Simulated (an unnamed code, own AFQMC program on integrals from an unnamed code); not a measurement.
# The gallium atom (doublet): quantum Monte Carlo beside coupled cluster, 6-31G

How near does AFQMC come to the top of the ladder for the gallium atom (doublet)?

Computed with the unnamed code, Gaussian basis, and an in-house AFQMC program on its integrals; all values are calculated. Level: 6-31G, frozen cores.

To be run: Full CI; PBE (unrestricted); r2SCAN (unrestricted); PBE0 (unrestricted); CCSD(T) on UHF; B3LYP (unrestricted); Full CI; wB97M-V (unrestricted); B2PLYP (unrestricted); Full CI (quartet); Phaseless AFQMC, CISD trial on UHF; Phaseless AFQMC, single-determinant trial on UHF; Free-projection AFQMC, CISD trial on UHF.

## 1. The atom

A free atom, in its lowest state of this spin that the program finds. No spin-orbit coupling is included. The filled d shell of Ga may be among the frozen orbitals whatever the setting's name suggests; the logs give the count.

1 atom, charge 0, spin multiplicity 2.

## 2. Full CI

Contents of in.yaml:

```yaml
crystal:
  periodic: [false, false, false]
  atoms:
    - {symbol: Ga, position_ang: [0.000000, 0.000000, 0.000000]}
basis:
  gaussian: {orbitals: 6-31G}
magnetization: {spin_polarized: false, initial_magnetization: 1}
correlation: {method: fci, electrons: outside_noble_gas}
```

The run is started by

```sh
> dft run in.yaml --threads 1 --pin off --events-out ev --progress --plain --max-ram 16896MiB --backend cuda --devices 0, --max-vram 18GiB
```

Log:

```text
Functional definition: HF
  name "HF"
  cite "Fock, Z. Phys. 61, 126 (1930) doi:10.1007/BF01340294"
  parent pbe
  exchange = exact_x
  correlation = 0
247 factors; integrals over basis functions are off by at most 3.8e-8 eV
mean field evaluation 1: about -52324.4831 eV, gradient 2.2e0 eV
mean field evaluation 2: about -52324.4831 eV, gradient 2.2e0 eV
mean field evaluation 4: about -52324.6508 eV, gradient 5.0e-1 eV
mean field evaluation 8: about -52324.6512 eV, gradient 7.5e-3 eV
mean field evaluation 16: about -52324.6512 eV, gradient 1.6e-1 eV
mean field evaluation 32: about -52324.6522 eV, gradient 8.7e-2 eV
mean field -52324.65123134 eV, -1922.8954658294 hartree, gradient 1.1e-6 eV, S^2 0.750000; 3 other end points of the search recorded, 0 dependent functions left out
14 core orbitals not correlated: weight in the atoms' cores, before any rotation towards them, 1.000 or more for the frozen orbitals, at most 0.000 for the correlated occupied ones
reference -52324.65123134 eV, -1922.8954658294 hartree; 2, 1 occupied and 13, 14 virtual orbitals, 247 factors
state -52325.44998834 eV, -1922.9248196075 hartree
Total energy: -52325.44998834 eV, -1922.9248196075 hartree
```

Wall time 3.3 s (1 × NVIDIA H100 80GB HBM3 with 1 thread of AMD EPYC 7R13 (Zen 3), shared host).

From the report: 214 determinants, symmetry B3u.

## 3. PBE (unrestricted)

Contents of in.yaml:

```yaml
crystal:
  periodic: [false, false, false]
  atoms:
    - {symbol: Ga, position_ang: [0.000000, 0.000000, 0.000000]}
basis:
  gaussian: {orbitals: 6-31G}
magnetization: {spin_polarized: true, initial_magnetization: 1}
hamiltonian: {xc: {name: PBE}}
output: {orbitals: {seedname: orbitals}}
```

The run is started by

```sh
> dft run in.yaml --threads 1 --pin off --events-out ev --progress --plain --max-ram 5632MiB --backend cpu
```

Log:

```text
Functional definition: PBE
  name "PBE"
  cite "Perdew, Burke & Ernzerhof, Phys. Rev. Lett. 77, 3865 (1996) doi:10.1103/PhysRevLett.77.3865"
  parent pbe
  parameter kappa = 0.804
  parameter beta = 0.06672455060314922
  exchange = pbe_x(kappa = kappa, mu = beta*pi^2/3)
  correlation = pbe_c(beta = beta)
322 factors; their error is unknown
mean field evaluation 1: about -52358.9440 eV, gradient 5.2e0 eV
mean field evaluation 2: about -52358.9792 eV, gradient 5.2e0 eV
mean field evaluation 4: about -52359.0168 eV, gradient 3.4e-2 eV
mean field evaluation 8: about -52359.0098 eV, gradient 1.4e-4 eV
mean field evaluation 16: about -52359.0098 eV, gradient 1.6e-5 eV
mean field -52359.00984437 eV, -1924.1581215692 hartree, gradient 7.5e-6 eV, S^2 0.750122; 2 other end points of the search recorded, 0 dependent functions left out
reference -52359.00987264 eV, -1924.1581226078 hartree; 16, 15 occupied and 13, 14 virtual orbitals, 322 factors
Total energy: -52359.00987264 eV, -1924.1581226078 hartree
```

It took 0.55 s on 1 thread of AMD EPYC 7R13 (Zen 3), shared host.

From the report: ⟨S²⟩ of the determinant 0.750 (pure doublet: 0.75).

## 4. r2SCAN (unrestricted)

in.yaml, as its differences from that of step 3:

```diff
@@ -7,3 +7,2 @@
 magnetization: {spin_polarized: true, initial_magnetization: 1}
-hamiltonian: {xc: {name: PBE}}
-output: {orbitals: {seedname: orbitals}}
+hamiltonian: {xc: {name: r2SCAN}}
```

Same command.

Log, cut to the lines that bear on the results:

```text
Functional definition: r2SCAN
  name "r2SCAN"
  cite "Furness, Kaplan, Ning, Perdew & Sun, J. Phys. Chem. Lett. 11, 8208 (2020) doi:10.1021/acs.jpclett.0c02405"
  cite "Furness, Kaplan, Ning, Perdew & Sun, J. Phys. Chem. Lett. 11, 9248 (2020) doi:10.1021/acs.jpclett.0c03077"
  parent r2scan
[...]
322 factors; their error is unknown
[...]
mean field -52366.36689248 eV, -1924.4284881004 hartree, gradient 9.6e-6 eV, S^2 0.750179; 2 other end points of the search recorded, 0 dependent functions left out
reference -52366.36690811 eV, -1924.4284886745 hartree; 16, 15 occupied and 13, 14 virtual orbitals, 322 factors
Total energy: -52366.36690811 eV, -1924.4284886745 hartree
```

Run time: 1.9 s. Hardware: 1 thread of AMD EPYC 7R13 (Zen 3), shared host.

From the report: ⟨S²⟩ of the determinant 0.750 (pure doublet: 0.75).

## 5. PBE0 (unrestricted)

in.yaml, as its differences from that of step 4:

```diff
@@ -7,2 +7,3 @@
 magnetization: {spin_polarized: true, initial_magnetization: 1}
-hamiltonian: {xc: {name: r2SCAN}}
+hamiltonian: {xc: {name: PBE0}}
+output: {orbitals: {seedname: orbitals}}
```

The command is unchanged.

Log:

```text
Functional definition: PBE0
  name "PBE0"
  cite "Adamo & Barone, J. Chem. Phys. 110, 6158 (1999) doi:10.1063/1.478522"
  cite "Perdew, Burke & Ernzerhof, Phys. Rev. Lett. 77, 3865 (1996) doi:10.1103/PhysRevLett.77.3865"
  parent pbe
  parameter a = 0.25
  parameter kappa = 0.804
  parameter beta = 0.06672455060314922
  exchange = (1 - a)*pbe_x(kappa = kappa, mu = beta*pi^2/3) + a*exact_x
  correlation = pbe_c(beta = beta)
198 factors; integrals over basis functions are off by at most 1.6e-4 eV
mean field evaluation 1: about -52360.2938 eV, gradient 2.8e0 eV
mean field evaluation 2: about -52360.3075 eV, gradient 2.3e0 eV
mean field evaluation 4: about -52360.3149 eV, gradient 2.4e-2 eV
mean field evaluation 8: about -52360.3141 eV, gradient 3.3e-4 eV
mean field evaluation 16: about -52360.3141 eV, gradient 4.0e-5 eV
mean field -52360.31407789 eV, -1924.2060512669 hartree, gradient 1.4e-5 eV, S^2 0.750162; 1 other end points of the search recorded, 0 dependent functions left out
reference -52360.31409910 eV, -1924.2060520462 hartree; 16, 15 occupied and 13, 14 virtual orbitals, 198 factors
Total energy: -52360.31409910 eV, -1924.2060520462 hartree
```

It took 0.55 s on 1 thread of AMD EPYC 7R13 (Zen 3), shared host.

From the report: ⟨S²⟩ of the determinant 0.750 (pure doublet: 0.75).

## 6. CCSD(T) on UHF

in.yaml, as its differences from that of step 5:

```diff
@@ -7,3 +7,2 @@
 magnetization: {spin_polarized: true, initial_magnetization: 1}
-hamiltonian: {xc: {name: PBE0}}
-output: {orbitals: {seedname: orbitals}}
+correlation: {method: ccsd_t, electrons: outside_noble_gas, hamiltonian_folder: ham}
```

The run is started by

```sh
> dft run in.yaml --threads 1 --pin off --events-out ev --progress --plain --max-ram 16896MiB --backend cuda --devices 0, --max-vram 18GiB
```

Log, cut to the lines that bear on the results:

```text
Functional definition: HF
  name "HF"
  cite "Fock, Z. Phys. 61, 126 (1930) doi:10.1007/BF01340294"
  parent pbe
[...]
198 factors; integrals over basis functions are off by at most 1.6e-4 eV
[...]
mean field -52324.65678839 eV, -1922.8956700471 hartree, gradient 1.7e-6 eV, S^2 0.750400; 4 other end points of the search recorded, 0 dependent functions left out
14 core orbitals not correlated: weight in the atoms' cores, before any rotation towards them, 1.000 or more for the frozen orbitals, at most 0.000 for the correlated occupied ones
reference -52324.65678839 eV, -1922.8956700471 hartree; 2, 1 occupied and 13, 14 virtual orbitals, 198 factors
second order -0.49258711 eV of doubles, -0.00000000 eV of singles
cycle   1  -0.67126631 eV  change   -1.8e-1 eV  update   5.1e-2
[...]
cycle   9  -0.79047789 eV  change    9.6e-7 eV  update   2.5e-7
perturbative correction -0.00221374 eV, -0.0000813535 hartree
Total energy: -52325.44948003 eV, -1922.9248009274 hartree
```

Run time: 3.4 s. Hardware: 1 × NVIDIA H100 80GB HBM3 with 1 thread of AMD EPYC 7R13 (Zen 3), shared host.

From the report: ⟨S²⟩ of the determinant 0.750 (pure doublet: 0.75); correlation -0.7927 eV; T1 0.008; largest double amplitude 0.09.

This run also writes the integrals to the folder ham.

## 7. B3LYP (unrestricted)

Contents of in.yaml:

```yaml
crystal:
  periodic: [false, false, false]
  atoms:
    - {symbol: Ga, position_ang: [0.000000, 0.000000, 0.000000]}
basis:
  gaussian: {orbitals: 6-31G}
magnetization: {spin_polarized: true, initial_magnetization: 1}
hamiltonian: {xc: {name: B3LYP}}
```

The run is started by

```sh
> dft run in.yaml --threads 1 --pin off --events-out ev --progress --plain --max-ram 5632MiB --backend cpu
```

Log, cut to the lines that bear on the results:

```text
Functional definition: B3LYP
  name "B3LYP"
  cite "Stephens, Devlin, Chabalowski & Frisch, J. Phys. Chem. 98, 11623 (1994) doi:10.1021/j100096a001"
  cite "Becke, Phys. Rev. A 38, 3098 (1988) doi:10.1103/PhysRevA.38.3098"
  cite "Lee, Yang & Parr, Phys. Rev. B 37, 785 (1988) doi:10.1103/PhysRevB.37.785"
  cite "Vosko, Wilk & Nusair, Can. J. Phys. 58, 1200 (1980) doi:10.1139/p80-159"
[...]
198 factors; integrals over basis functions are off by at most 1.6e-4 eV
[...]
mean field -52368.60451264 eV, -1924.5107191246 hartree, gradient 5.8e-6 eV, S^2 0.750047; 1 other end points of the search recorded, 0 dependent functions left out
reference -52368.60466291 eV, -1924.5107246468 hartree; 16, 15 occupied and 13, 14 virtual orbitals, 198 factors
Total energy: -52368.60466291 eV, -1924.5107246468 hartree
```

It took 0.52 s on 1 thread of AMD EPYC 7R13 (Zen 3), shared host.

From the report: ⟨S²⟩ of the determinant 0.750 (pure doublet: 0.75).

## 8. Full CI

Contents of in.yaml:

```yaml
hamiltonian:
  integrals:
    folder: ../ham
correlation: {method: fci}
```

The run is started by

```sh
> dft run in.yaml --threads 1 --pin off --events-out ev --progress --plain --max-ram 16896MiB --backend cuda --devices 0, --max-vram 18GiB
```

Log:

```text
Functional definition: HF
  name "HF"
  cite "Fock, Z. Phys. 61, 126 (1930) doi:10.1007/BF01340294"
  parent pbe
  exchange = exact_x
  correlation = 0
reference -52324.65678839 eV, -1922.8956700471 hartree; 2, 1 occupied and 13, 14 virtual orbitals, 198 factors
state -52325.45027304 eV, -1922.9248300700 hartree
Total energy: -52325.45027304 eV, -1922.9248300700 hartree
```

Run time: 1 s. Hardware: 1 × NVIDIA H100 80GB HBM3 with 1 thread of AMD EPYC 7R13 (Zen 3), shared host.

From the report: 214 determinants.

## 9. wB97M-V (unrestricted)

Contents of in.yaml:

```yaml
crystal:
  periodic: [false, false, false]
  atoms:
    - {symbol: Ga, position_ang: [0.000000, 0.000000, 0.000000]}
basis:
  gaussian: {orbitals: 6-31G}
magnetization: {spin_polarized: true, initial_magnetization: 1}
hamiltonian: {xc: {name: wB97M-V}}
output: {orbitals: {seedname: orbitals}}
```

The run is started by

```sh
> dft run in.yaml --threads 1 --pin off --events-out ev --progress --plain --max-ram 5632MiB --backend cpu
```

Log, cut to the lines that bear on the results:

```text
Functional definition: wB97M-V
  name "wB97M-V"
  cite "Mardirossian & Head-Gordon, J. Chem. Phys. 144, 214110 (2016) doi:10.1063/1.4952647"
  cite "Becke, J. Chem. Phys. 107, 8554 (1997) doi:10.1063/1.475007"
  cite "Vydrov & Van Voorhis, J. Chem. Phys. 133, 244103 (2010) doi:10.1063/1.3521275"
  # Of w^i u^j: cxij and so on, Table III.
[...]
  gx(w, u) = 1 - cx + cx01*u + cx10*w
  gss(w, u) = css00 + css04*u^4 + css10*w + css20*w^2 + css43*w^4*u^3
  gos(w, u) = cos00 + cos10*w + (cos20 + cos21*u)*w^2 + (cos60 + cos61*u)*w^6
[...]
      + integral(e_c_pw_mod_opposite_spin*gos(b97_w_opposite, b97_u_opposite)) + vv10(b, c)
198 factors; integrals over basis functions are off by at most 1.6e-4 eV
55 factors; integrals over basis functions are off by at most 1.1e-4 eV
[...]
mean field -52364.42583441 eV, -1924.3571555321 hartree, gradient 5.1e-6 eV, S^2 0.750057; 0 other end points of the search recorded, 0 dependent functions left out
reference -52364.42586232 eV, -1924.3571565577 hartree; 16, 15 occupied and 13, 14 virtual orbitals, 198 factors
Total energy: -52364.42586232 eV, -1924.3571565577 hartree
```

Run time: 1.3 s. Hardware: 1 thread of AMD EPYC 7R13 (Zen 3), shared host.

From the report: ⟨S²⟩ of the determinant 0.750 (pure doublet: 0.75).

(Continued in part 2 of 2.)
